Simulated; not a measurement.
# AsBr− (doublet): wave-function methods side by side at distance As1–Br2 = 2.438 Å, aug-cc-pVDZ, part 2 of 2

Gaussian basis; aug-cc-pVDZ, core rule «outside noble gas», up to 28 orbitals frozen. Earlier steps stand in the parts before.

## (12) CASSCF and MRCISD+Q(relaxed), 13 electrons in 8 orbitals

in.yaml reads:

```yaml
crystal:
  periodic: [false, false, false]
  atoms:
    - {symbol: As, position_ang: [0.000000, 0.000000, 0.000000]}
    - {symbol: Br, position_ang: [0.000000, 0.000000, 2.438300]}
basis:
  gaussian: {orbitals: aug-cc-pVDZ}
total_charge: -1
magnetization: {spin_polarized: false, initial_magnetization: 1}
correlation: {method: fic_mrcisd_q_relaxed, electrons: outside_noble_gas, active_space: {window: {electrons: 13, orbitals: 8}, shells: [{species: As, l: s, shell: 4}, {species: As, l: p, shell: 4}, {species: Br, l: s, shell: 4}, {species: Br, l: p, shell: 4}]}}
```

Started as:

```
dft run in.yaml --threads 1 --pin off --events-out ev --progress --plain --max-ram 2393MiB
```

The log of the run, shortened:

```text
Functional definition: HF
  name "HF"
  cite "Fock, Z. Phys. 61, 126 (1930) doi:10.1007/BF01340294"
  parent pbe
[...]
1268 factors; integrals over basis functions are off by at most 1.4e-7 eV
[...]
mean field -130794.26602489 eV, -4806.6006208772 hartree, gradient 5.8e-6 eV, S^2 0.750000; 8 other end points of the search recorded, 0 dependent functions left out
reference -130794.26602489 eV, -4806.6006208772 hartree; 35, 34 occupied and 37, 38 virtual orbitals, 1268 factors
state -130794.67741911 eV, -4806.6157393356 hartree
contracted CI cycle   1: correlation 0.00000000 eV, 0.0000000000 hartree, residual 1.80e1 eV
contracted CI cycle   2: correlation -5.46481110 eV, -0.2008281039 hartree, residual 3.22e0 eV
contracted CI cycle   3: correlation -5.66752919 eV, -0.2082778562 hartree, residual 8.09e-1 eV
contracted CI cycle   4: correlation -5.68000582 eV, -0.2087363638 hartree, residual 3.10e-1 eV
contracted CI cycle   5: correlation -5.68188715 eV, -0.2088055015 hartree, residual 1.09e-1 eV
contracted CI cycle   6: correlation -5.68211417 eV, -0.2088138443 hartree, residual 3.96e-2 eV
contracted CI cycle   7: correlation -5.68214657 eV, -0.2088150350 hartree, residual 1.32e-2 eV
contracted CI cycle   8: correlation -5.68215034 eV, -0.2088151735 hartree, residual 4.51e-3 eV
contracted CI cycle   9: correlation -5.68215084 eV, -0.2088151919 hartree, residual 1.73e-3 eV
state -130794.67741911 eV, -4806.6157393356 hartree; corrected -130801.01052691 eV, -4806.8484767546 hartree
Total energy: -130801.01052691 eV, -4806.8484767546 hartree
Checks for a lower state left out: starts, orbital_swaps
```

It took 11 s on 1 thread of AMD EPYC 9R45, shared host.

From the report: 56 determinants; active occupations 2.00, 2.00, 2.00, 2.00, 2.00, 1.97, 1.00, 0.03.

## (13) CASSCF and NEVPT2, 13 electrons in 8 orbitals

in.yaml reads:

```yaml
crystal:
  periodic: [false, false, false]
  atoms:
    - {symbol: As, position_ang: [0.000000, 0.000000, 0.000000]}
    - {symbol: Br, position_ang: [0.000000, 0.000000, 2.438300]}
basis:
  gaussian: {orbitals: aug-cc-pVDZ}
total_charge: -1
magnetization: {spin_polarized: false, initial_magnetization: 1}
correlation: {method: sc_nevpt2, electrons: outside_noble_gas, active_space: {window: {electrons: 13, orbitals: 8}, shells: [{species: As, l: s, shell: 4}, {species: As, l: p, shell: 4}, {species: Br, l: s, shell: 4}, {species: Br, l: p, shell: 4}]}}
```

Same command.

The log of the run, shortened:

```text
Functional definition: HF
  name "HF"
  cite "Fock, Z. Phys. 61, 126 (1930) doi:10.1007/BF01340294"
  parent pbe
[...]
1268 factors; integrals over basis functions are off by at most 1.4e-7 eV
[...]
mean field -130794.26602489 eV, -4806.6006208772 hartree, gradient 5.8e-6 eV, S^2 0.750000; 8 other end points of the search recorded, 0 dependent functions left out
reference -130794.26602489 eV, -4806.6006208772 hartree; 35, 34 occupied and 37, 38 virtual orbitals, 1268 factors
state -130794.67741911 eV, -4806.6157393356 hartree
state -130794.67741911 eV, -4806.6157393356 hartree; corrected -130799.62436669 eV, -4806.7975363062 hartree
Total energy: -130799.62436669 eV, -4806.7975363062 hartree
Checks for a lower state left out: starts, orbital_swaps
```

It took 10 s on 1 thread of AMD EPYC 9R45, shared host.

From the report: 56 determinants; active occupations 2.00, 2.00, 2.00, 2.00, 2.00, 1.97, 1.00, 0.03.

## (14) Natural occupations

Natural occupations of the CASSCF valence state about the gap (report; correlated orbitals 3 to 8): 1.998, 1.997, 1.995, 1.972, 1.003, 0.035. The count of effectively unpaired electrons, Σ n²(2 − n)², is 1.01; a single determinant of this spin has 1.

## (15) Misses and costs

The yardstick is UCCSDT(Q), where the cluster series has nearly closed. Rows without a time come out of other runs: HF, MP2 and CCSD of CCSD(T), CCSDT of CCSDT(Q), CASSCF and MRCISD of the multireference runs. The times of RCCSD(T), UCCSD(T) include forces.

Differences are taken before rounding.

```
                   method  energy from the lowest RHF (kJ/mol)  from UCCSDT(Q) (kJ/mol)  time
                      RHF                                  0.0                   +659.6      
                      UHF                                 -9.6                   +650.0      
                     RMP2                               -570.1                    +89.5      
                     UMP2                               -568.7                    +90.9      
                     CISD                               -576.0                    +83.6  11 s
                    RCCSD                               -634.2                    +25.4      
                    UCCSD                               -634.6                    +25.0      
                 RCCSD(T)                               -655.2                     +4.3  19 s
                 UCCSD(T)                               -655.4                     +4.2  39 s
                  BCCD(T)                               -655.3                     +4.3  16 s
                   RCCSDT                               -657.7                     +1.9      
                   UCCSDT                               -657.9                     +1.7      
                RCCSDT(Q)                               -659.3                     +0.3  61 s
                UCCSDT(Q)                               -659.6                        0  85 s
              CASSCF pair                                -27.2                   +632.4      
              NEVPT2 pair                               -574.6                    +84.9  17 s
              MRCISD pair                               -582.7                    +76.8      
            MRCISD+Q pair                               -648.7                    +10.9  17 s
           CASSCF valence                                -39.7                   +619.9      
           NEVPT2 valence                               -517.0                   +142.6  10 s
           MRCISD valence                               -587.3                    +72.3      
         MRCISD+Q valence                               -649.8                     +9.7  11 s
MRCISD+Q(relaxed) valence                               -650.7                     +8.8  11 s
```

Among the levels timed on like hardware and quicker than the yardstick, those that no quicker one beats, quickest first: NEVPT2 valence (10 s, +142.6 kJ/mol); CISD (11 s, +83.6 kJ/mol); MRCISD+Q(relaxed) valence (11 s, +8.8 kJ/mol); BCCD(T) (16 s, +4.3 kJ/mol); UCCSD(T) (39 s, +4.2 kJ/mol); RCCSDT(Q) (61 s, +0.3 kJ/mol).

## (16) Outcome

What follows sums up all 2 parts.

| quantity | value |
| --- | --- |
| UCCSDT(Q) below the RHF energy | -6.8360 eV |
| RMP2 from UCCSDT(Q) | +89.5 kJ/mol |
| UMP2 from UCCSDT(Q) | +90.9 kJ/mol |
| RCCSD from UCCSDT(Q) | +25.4 kJ/mol |
| RCCSD(T) from UCCSDT(Q) | +4.3 kJ/mol |
| UCCSD(T) from UCCSDT(Q) | +4.2 kJ/mol |
| RCCSDT(Q) from UCCSDT(Q) | +0.3 kJ/mol |
| NEVPT2 pair from UCCSDT(Q) | +84.9 kJ/mol |
| MRCISD+Q pair from UCCSDT(Q) | +10.9 kJ/mol |
| NEVPT2 valence from UCCSDT(Q) | +142.6 kJ/mol |
| levels within 1 kcal/mol (43 meV) | UCCSD(T), RCCSDT, UCCSDT, RCCSDT(Q) |
| T1 diagnostic | 0.019 |
| effectively unpaired electrons | 1.01 |

**Reading.** RCCSD(T) lands +4.3 kJ/mol from the yardstick (0.7 % of the correlation energy). One determinant dominates. Of the multireference levels listed MRCISD+Q(relaxed) valence comes nearest in total energy (+8.8 kJ/mol), which doesn't show that its space is the better one. These misses are within one basis, not against nature; the frozen cores of restricted and unrestricted runs differ, which can shift their rows.

For cost: RCCSDT(Q) gets within 0.3 kJ/mol in 61 s, where UCCSDT(Q) took 85 s; the quickest level in the cost chart, NEVPT2 valence, takes 10 s and misses by 142.6 kJ/mol.
